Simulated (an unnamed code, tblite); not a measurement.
# The cluster Si2N4: removing and adding an electron

What does removing or adding an electron cost or gain for the cluster Si2N4? Each charged state is run at several levels.

Method: as each input shows; program: unnamed code, Gaussian basis.

Levels to be run: charge +1 doublet, at the geometry of the singlet (PBE0-D4/def2-TZVP, PBE-D4/def2-TZVP, r2SCAN-D4/def2-TZVP); charge -1 doublet, at the geometry of the singlet (PBE0-D4/def2-TZVPD, PBE-D4/def2-TZVPD, r2SCAN-D4/def2-TZVPD); the starting singlet's energies come from earlier runs.

2 further runs of the same task are left out: 2 set aside as unsound or not needed.

## 1. The structure

The singlet was relaxed beforehand with r2SCAN-D4/def2-SVP. At that level it is the lowest of the isomers that a small search found.

6 atoms, charge 0, spin multiplicity 1.

Atoms are counted from 1 here; the program's logs count them from 0.

Bond lengths: Si1–N3 1.656 Å, Si1–N4 2.073 Å, Si2–N3 1.656 Å, Si2–N6 2.073 Å, N4–N5 1.185 Å, N5–N6 1.185 Å. Angles: N3–Si1–N4 92.6°, N3–Si2–N6 92.6°, Si1–N3–Si2 150.9°, Si1–N4–N5 110.0°, N4–N5–N6 163.9°, Si2–N6–N5 110.0°.

Geometry (Å):

```xyz
6
charge 0, multiplicity 1
Si   -1.84434    0.27073   -0.20198
Si    0.63031   -1.76440   -0.07395
N    -0.86663   -1.06622   -0.19695
N    -0.24610    1.55533    0.10289
N     0.76247    0.93808    0.17329
N     1.56429    0.06648    0.19670
```

## 2. Charge +1 doublet at the fixed geometry, first pass, PBE0-D4/def2-SVP

File in.yaml:

```yaml
crystal:
  periodic: [false, false, false]
  atoms:
    - {symbol: Si, position_ang: [-1.844341, 0.270728, -0.201980]}
    - {symbol: Si, position_ang: [0.630308, -1.764400, -0.073950]}
    - {symbol: N, position_ang: [-0.866634, -1.066216, -0.196949]}
    - {symbol: N, position_ang: [-0.246096, 1.555330, 0.102892]}
    - {symbol: N, position_ang: [0.762473, 0.938083, 0.173292]}
    - {symbol: N, position_ang: [1.564291, 0.066475, 0.196704]}
basis:
  gaussian: {orbitals: def2-SVP}
total_charge: 1
magnetization: {spin_polarized: true, initial_magnetization: 1}
hamiltonian: {xc: pbe0, dispersion: d4}
output: {orbitals: {seedname: orbitals}}
```

The run is started by

```sh
dft run in.yaml --threads 4 --pin off --events-out ev --progress --plain --max-ram 3916MiB
```

The program printed:

```text
Functional definition: PBE0
  name "PBE0"
  cite "Adamo & Barone, J. Chem. Phys. 110, 6158 (1999) doi:10.1063/1.478522"
  cite "Perdew, Burke & Ernzerhof, Phys. Rev. Lett. 77, 3865 (1996) doi:10.1103/PhysRevLett.77.3865"
  parent pbe
  parameter a = 0.25
  parameter kappa = 0.804
  parameter beta = 0.06672455060314922
  exchange = (1 - a)*pbe_x(kappa = kappa, mu = beta*pi^2/3) + a*exact_x
  correlation = pbe_c(beta = beta)
897 factors; integrals over basis functions are off by at most 1.2e-3 eV
mean field evaluation 1: about -21659.5113 eV, gradient 6.5e1 eV
mean field evaluation 2: about -21561.5981 eV, gradient 1.3e2 eV
mean field evaluation 4: about -21680.7630 eV, gradient 6.5e0 eV
mean field evaluation 8: about -21681.0679 eV, gradient 6.9e-1 eV
mean field evaluation 16: about -21681.0717 eV, gradient 4.5e-3 eV
mean field -21681.07170283 eV, -796.7646891210 hartree, gradient 1.1e-5 eV, S^2 0.766073; 0 other end points of the search recorded, 0 dependent functions left out
reference -21681.07172615 eV, -796.7646899777 hartree; 28, 27 occupied and 64, 65 virtual orbitals, 897 factors
Total energy: -21681.28023100 eV, -796.7723523898 hartree
```

It took 2.1 s on 4 threads of Arm Neoverse V1, shared host.

HOMO -13.64 eV, LUMO -11.13 eV (over both spins); ⟨S²⟩ 0.766 (pure: 0.75).

## 3. Charge +1 doublet at the fixed geometry, PBE0-D4/def2-TZVP

start.molden holds the orbitals of an earlier run on this state, given as this run's starting guess.

in.yaml, as its differences from that of step 2:

```diff
@@ -10,3 +10,3 @@
 basis:
-  gaussian: {orbitals: def2-SVP}
+  gaussian: {orbitals: def2-TZVP, initial_orbitals: start.molden}
 total_charge: 1
@@ -14,2 +14,3 @@
 hamiltonian: {xc: pbe0, dispersion: d4}
+scf: {omitted_lower_state_checks: [starts]}
 output: {orbitals: {seedname: orbitals}}
```

Launched as before.

The program printed:

```text
Functional definition: PBE0
  name "PBE0"
  cite "Adamo & Barone, J. Chem. Phys. 110, 6158 (1999) doi:10.1063/1.478522"
  cite "Perdew, Burke & Ernzerhof, Phys. Rev. Lett. 77, 3865 (1996) doi:10.1103/PhysRevLett.77.3865"
  parent pbe
  parameter a = 0.25
  parameter kappa = 0.804
  parameter beta = 0.06672455060314922
  exchange = (1 - a)*pbe_x(kappa = kappa, mu = beta*pi^2/3) + a*exact_x
  correlation = pbe_c(beta = beta)
these checks for a lower state are left out or cut short: starts
1156 factors; their error is unknown
mean field evaluation 1: about -21689.0456 eV, gradient 1.2e2 eV
mean field evaluation 2: about -21693.3749 eV, gradient 4.2e0 eV
mean field evaluation 4: about -21693.5435 eV, gradient 2.3e-1 eV
mean field evaluation 8: about -21693.5437 eV, gradient 6.6e-5 eV
mean field -21693.54367494 eV, -797.2230256419 hartree, gradient 6.6e-5 eV, S^2 0.767088; 0 other end points of the search recorded, 0 dependent functions left out
reference -21693.54370321 eV, -797.2230266811 hartree; 28, 27 occupied and 170, 171 virtual orbitals, 1156 factors
Total energy: -21693.75220807 eV, -797.2306890932 hartree
Checks for a lower state left out: starts
```

Wall time 5.5 s (4 threads of Arm Neoverse V1, shared host); peak memory 0.64 GiB.

HOMO -13.59 eV, LUMO -11.07 eV (over both spins); ⟨S²⟩ 0.767 (pure: 0.75).

## 4. Charge +1 doublet at the fixed geometry, PBE-D4/def2-TZVP

in.yaml, as its differences from that of step 3:

```diff
@@ -13,3 +13,3 @@
 magnetization: {spin_polarized: true, initial_magnetization: 1}
-hamiltonian: {xc: pbe0, dispersion: d4}
+hamiltonian: {xc: pbe, dispersion: d4}
 scf: {omitted_lower_state_checks: [starts]}
```

The command is unchanged.

The program printed:

```text
Functional definition: PBE
  name "PBE"
  cite "Perdew, Burke & Ernzerhof, Phys. Rev. Lett. 77, 3865 (1996) doi:10.1103/PhysRevLett.77.3865"
  parent pbe
  parameter kappa = 0.804
  parameter beta = 0.06672455060314922
  exchange = pbe_x(kappa = kappa, mu = beta*pi^2/3)
  correlation = pbe_c(beta = beta)
these checks for a lower state are left out or cut short: starts
1124 factors; their error is unknown
mean field evaluation 1: about -21693.1619 eV, gradient 8.6e0 eV
mean field evaluation 2: about -21693.3083 eV, gradient 2.0e-1 eV
mean field evaluation 4: about -21693.2968 eV, gradient 2.0e-3 eV
mean field -21693.29674927 eV, -797.2139512912 hartree, gradient 6.4e-5 eV, S^2 0.756788; 0 other end points of the search recorded, 0 dependent functions left out
reference -21693.29678715 eV, -797.2139526829 hartree; 28, 27 occupied and 170, 171 virtual orbitals, 1124 factors
Total energy: -21693.54484246 eV, -797.2230685477 hartree
Checks for a lower state left out: starts
```

Wall time 3.4 s (4 threads of Arm Neoverse V1, shared host).

From the report: HOMO -12.48 eV, LUMO -11.65 eV (over both spins); ⟨S²⟩ 0.757 (pure: 0.75).

## 5. Charge +1 doublet at the fixed geometry, r2SCAN-D4/def2-TZVP

in.yaml, as its differences from that of step 4:

```diff
@@ -13,3 +13,3 @@
 magnetization: {spin_polarized: true, initial_magnetization: 1}
-hamiltonian: {xc: pbe, dispersion: d4}
+hamiltonian: {xc: r2scan, dispersion: d4}
 scf: {omitted_lower_state_checks: [starts]}
```

Launched as before.

The program printed:

```text
Functional definition: r2SCAN
  name "r2SCAN"
  cite "Furness, Kaplan, Ning, Perdew & Sun, J. Phys. Chem. Lett. 11, 8208 (2020) doi:10.1021/acs.jpclett.0c02405"
  cite "Furness, Kaplan, Ning, Perdew & Sun, J. Phys. Chem. Lett. 11, 9248 (2020) doi:10.1021/acs.jpclett.0c03077"
  parent r2scan
  parameter k0 = 0.174
  parameter k1 = 0.065
  parameter a1 = 4.9479
  exchange = r2scan_x(k0 = k0, k1 = k1, a1 = a1)
  correlation = r2scan_c
these checks for a lower state are left out or cut short: starts
1124 factors; their error is unknown
mean field evaluation 1: about -21702.6434 eV, gradient 5.2e0 eV
mean field evaluation 2: about -21702.6984 eV, gradient 9.2e-2 eV
mean field evaluation 4: about -21702.6906 eV, gradient 1.6e-3 eV
mean field -21702.69058363 eV, -797.5591683364 hartree, gradient 6.4e-5 eV, S^2 0.765171; 0 other end points of the search recorded, 0 dependent functions left out
reference -21702.69059711 eV, -797.5591688316 hartree; 28, 27 occupied and 170, 171 virtual orbitals, 1124 factors
Total energy: -21702.74468674 eV, -797.5611565891 hartree
Checks for a lower state left out: starts
```

It took 9 s on 4 threads of Arm Neoverse V1, shared host.

Report: HOMO -12.71 eV, LUMO -11.56 eV (over both spins); ⟨S²⟩ 0.765 (pure: 0.75).

## 6. Vertical ionisation energy

Charged state less starting state, singlet to doublet; the starting state's energies are those of its earlier runs.

```csv
level,vertical ionisation energy (eV),time
PBE-D4/def2-TZVP,+8.98,5.2 s
r2SCAN-D4/def2-TZVP,+9.04,13 s
PBE0-D4/def2-TZVP,+9.21,8.2 s
```

Times add the two runs; a level without a time comes out of a correlated run.

Beside −ε(HOMO) of the starting state:

| level | −ε(HOMO) (eV) | by difference (eV) | mismatch (eV) |
| --- | --- | --- | --- |
| PBE-D4/def2-TZVP | 6.25 | 8.98 | -2.73 |
| r2SCAN-D4/def2-TZVP | 6.46 | 9.04 | -2.58 |
| PBE0-D4/def2-TZVP | 7.30 | 9.21 | -1.92 |

## 7. Charge -1 doublet at the fixed geometry, first pass, PBE0-D4/def2-SVP

in.yaml, as its differences from that of step 5:

```diff
@@ -10,7 +10,6 @@
 basis:
-  gaussian: {orbitals: def2-TZVP, initial_orbitals: start.molden}
-total_charge: 1
+  gaussian: {orbitals: def2-SVP}
+total_charge: -1
 magnetization: {spin_polarized: true, initial_magnetization: 1}
-hamiltonian: {xc: r2scan, dispersion: d4}
-scf: {omitted_lower_state_checks: [starts]}
+hamiltonian: {xc: pbe0, dispersion: d4}
 output: {orbitals: {seedname: orbitals}}
```

The command is unchanged.

The program printed:

```text
Functional definition: PBE0
  name "PBE0"
  cite "Adamo & Barone, J. Chem. Phys. 110, 6158 (1999) doi:10.1063/1.478522"
  cite "Perdew, Burke & Ernzerhof, Phys. Rev. Lett. 77, 3865 (1996) doi:10.1103/PhysRevLett.77.3865"
  parent pbe
  parameter a = 0.25
  parameter kappa = 0.804
  parameter beta = 0.06672455060314922
  exchange = (1 - a)*pbe_x(kappa = kappa, mu = beta*pi^2/3) + a*exact_x
  correlation = pbe_c(beta = beta)
897 factors; integrals over basis functions are off by at most 1.2e-3 eV
mean field evaluation 1: about -21684.0225 eV, gradient 4.0e1 eV
mean field evaluation 2: about -21629.8168 eV, gradient 1.0e2 eV
mean field evaluation 4: about -21690.4443 eV, gradient 1.1e1 eV
mean field evaluation 8: about -21691.0722 eV, gradient 5.0e-1 eV
mean field evaluation 16: about -21691.0743 eV, gradient 1.6e-3 eV
mean field -21691.07433732 eV, -797.1322791584 hartree, gradient 6.1e-5 eV, S^2 0.777452; 2 other end points of the search recorded, 0 dependent functions left out
reference -21691.07436090 eV, -797.1322800249 hartree; 29, 28 occupied and 63, 64 virtual orbitals, 897 factors
Total energy: -21691.32646980 eV, -797.1415448560 hartree
```

Wall time 2.5 s (4 threads of Arm Neoverse V1, shared host).

HOMO 1.01 eV, LUMO 3.25 eV (over both spins); ⟨S²⟩ 0.777 (pure: 0.75). Doubts: highest occupied level lies above zero.

## 8. Charge -1 doublet at the fixed geometry, PBE0-D4/def2-TZVPD

in.yaml, as its differences from that of step 7:

```diff
@@ -10,3 +10,3 @@
 basis:
-  gaussian: {orbitals: def2-SVP}
+  gaussian: {orbitals: def2-TZVPD, initial_orbitals: start.molden}
 total_charge: -1
@@ -14,2 +14,3 @@
 hamiltonian: {xc: pbe0, dispersion: d4}
+scf: {omitted_lower_state_checks: [starts]}
 output: {orbitals: {seedname: orbitals}}
```

Same command.

The program printed:

```text
Functional definition: PBE0
  name "PBE0"
  cite "Adamo & Barone, J. Chem. Phys. 110, 6158 (1999) doi:10.1063/1.478522"
  cite "Perdew, Burke & Ernzerhof, Phys. Rev. Lett. 77, 3865 (1996) doi:10.1103/PhysRevLett.77.3865"
  parent pbe
  parameter a = 0.25
  parameter kappa = 0.804
  parameter beta = 0.06672455060314922
  exchange = (1 - a)*pbe_x(kappa = kappa, mu = beta*pi^2/3) + a*exact_x
  correlation = pbe_c(beta = beta)
these checks for a lower state are left out or cut short: starts
1308 factors; their error is unknown
mean field evaluation 1: about -21698.9073 eV, gradient 1.2e2 eV
mean field evaluation 2: about -21703.4509 eV, gradient 5.0e0 eV
mean field evaluation 4: about -21703.6680 eV, gradient 2.1e-3 eV
mean field evaluation 8: about -21703.7090 eV, gradient 1.4e-5 eV
mean field -21703.70896234 eV, -797.5965930638 hartree, gradient 1.4e-5 eV, S^2 0.777415; 0 other end points of the search recorded, 0 dependent functions left out
reference -21703.70899428 eV, -797.5965942373 hartree; 29, 28 occupied and 205, 206 virtual orbitals, 1308 factors
Total energy: -21703.96110318 eV, -797.6058590685 hartree
Checks for a lower state left out: starts
```

It took 8.5 s on 4 threads of Arm Neoverse V1, shared host; peak memory 0.83 GiB.

Report: HOMO 0.70 eV, LUMO 2.74 eV (over both spins); ⟨S²⟩ 0.777 (pure: 0.75). Doubts: highest occupied level lies above zero.

## 9. Charge -1 doublet at the fixed geometry, PBE-D4/def2-TZVPD

in.yaml, as its differences from that of step 8:

```diff
@@ -13,3 +13,3 @@
 magnetization: {spin_polarized: true, initial_magnetization: 1}
-hamiltonian: {xc: pbe0, dispersion: d4}
+hamiltonian: {xc: pbe, dispersion: d4}
 scf: {omitted_lower_state_checks: [starts]}
```

Launched as before.

The program printed:

```text
Functional definition: PBE
  name "PBE"
  cite "Perdew, Burke & Ernzerhof, Phys. Rev. Lett. 77, 3865 (1996) doi:10.1103/PhysRevLett.77.3865"
  parent pbe
  parameter kappa = 0.804
  parameter beta = 0.06672455060314922
  exchange = pbe_x(kappa = kappa, mu = beta*pi^2/3)
  correlation = pbe_c(beta = beta)
these checks for a lower state are left out or cut short: starts
1266 factors; their error is unknown
mean field evaluation 1: about -21703.1383 eV, gradient 8.7e0 eV
mean field evaluation 2: about -21703.2839 eV, gradient 2.1e-1 eV
mean field evaluation 4: about -21703.2801 eV, gradient 3.1e-3 eV
mean field evaluation 8: about -21703.2801 eV, gradient 5.9e-5 eV
mean field -21703.28010143 eV, -797.5808327160 hartree, gradient 3.2e-6 eV, S^2 0.761607; 0 other end points of the search recorded, 0 dependent functions left out
reference -21703.28014444 eV, -797.5808342964 hartree; 29, 28 occupied and 205, 206 virtual orbitals, 1266 factors
Total energy: -21703.58017166 eV, -797.5918600935 hartree
Checks for a lower state left out: starts
```

Wall time 6 s (4 threads of Arm Neoverse V1, shared host).

Report: HOMO 1.37 eV, LUMO 1.99 eV (over both spins); ⟨S²⟩ 0.762 (pure: 0.75). Doubts: highest occupied level lies above zero.

## 10. Charge -1 doublet at the fixed geometry, r2SCAN-D4/def2-TZVPD

in.yaml, as its differences from that of step 9:

```diff
@@ -13,3 +13,3 @@
 magnetization: {spin_polarized: true, initial_magnetization: 1}
-hamiltonian: {xc: pbe, dispersion: d4}
+hamiltonian: {xc: r2scan, dispersion: d4}
 scf: {omitted_lower_state_checks: [starts]}
```

Same command.

The program printed:

```text
Functional definition: r2SCAN
  name "r2SCAN"
  cite "Furness, Kaplan, Ning, Perdew & Sun, J. Phys. Chem. Lett. 11, 8208 (2020) doi:10.1021/acs.jpclett.0c02405"
  cite "Furness, Kaplan, Ning, Perdew & Sun, J. Phys. Chem. Lett. 11, 9248 (2020) doi:10.1021/acs.jpclett.0c03077"
  parent r2scan
  parameter k0 = 0.174
  parameter k1 = 0.065
  parameter a1 = 4.9479
  exchange = r2scan_x(k0 = k0, k1 = k1, a1 = a1)
  correlation = r2scan_c
these checks for a lower state are left out or cut short: starts
1266 factors; their error is unknown
mean field evaluation 1: about -21712.7835 eV, gradient 5.2e0 eV
mean field evaluation 2: about -21712.8376 eV, gradient 8.9e-2 eV
mean field evaluation 4: about -21712.8366 eV, gradient 3.8e-4 eV
mean field -21712.83661023 eV, -797.9320279368 hartree, gradient 1.6e-5 eV, S^2 0.779808; 0 other end points of the search recorded, 0 dependent functions left out
reference -21712.83663042 eV, -797.9320286787 hartree; 29, 28 occupied and 205, 206 virtual orbitals, 1266 factors
Total energy: -21712.90231068 eV, -797.9344423839 hartree
Checks for a lower state left out: starts
```

Wall time 12 s (4 threads of Arm Neoverse V1, shared host).

HOMO 1.16 eV, LUMO 2.07 eV (over both spins); ⟨S²⟩ 0.780 (pure: 0.75). Doubts: highest occupied level lies above zero.

## 11. Vertical electron affinity

Starting state less charged state (positive: the electron is bound), singlet to doublet; the starting state's energies are those of its earlier runs.

| level | vertical electron affinity (eV) | time |
| --- | --- | --- |
| PBE-D4/def2-TZVPD | +1.01 | 8.9 s |
| r2SCAN-D4/def2-TZVPD | +1.08 | 17 s |
| PBE0-D4/def2-TZVPD | +0.96 | 12 s |

Times add the two runs; a level without a time comes out of a correlated run.

Beside −ε(LUMO) of the starting state:

```csv
level,−ε(LUMO) (eV),by difference (eV),mismatch (eV)
PBE-D4/def2-TZVPD,3.35,1.01,+2.34
r2SCAN-D4/def2-TZVPD,3.28,1.08,+2.20
PBE0-D4/def2-TZVPD,2.56,0.96,+1.60
```

## 12. Summary of results

```
                                             quantity                                  value
 vertical ionisation energy, functionals in def2-TZVP     8.98 (PBE-D4) to 9.21 eV (PBE0-D4)
vertical electron affinity, functionals in def2-TZVPD  0.96 (PBE0-D4) to 1.08 eV (r2SCAN-D4)
```

**Reading.** The vertical ionisation energy spans 8.98 to 9.21 eV over the functionals. −ε(HOMO) misses the level's own difference by -1.92 eV at best (PBE0-D4) and -2.73 eV at worst (PBE-D4). The vertical electron affinity spans 0.96 to 1.08 eV over the functionals. The anion's highest level lies above zero where self-interaction lifts it, so diffuse functions weigh on these values. −ε(LUMO) misses the level's own difference by +1.60 eV at best (PBE0-D4) and +2.34 eV at worst (PBE-D4).
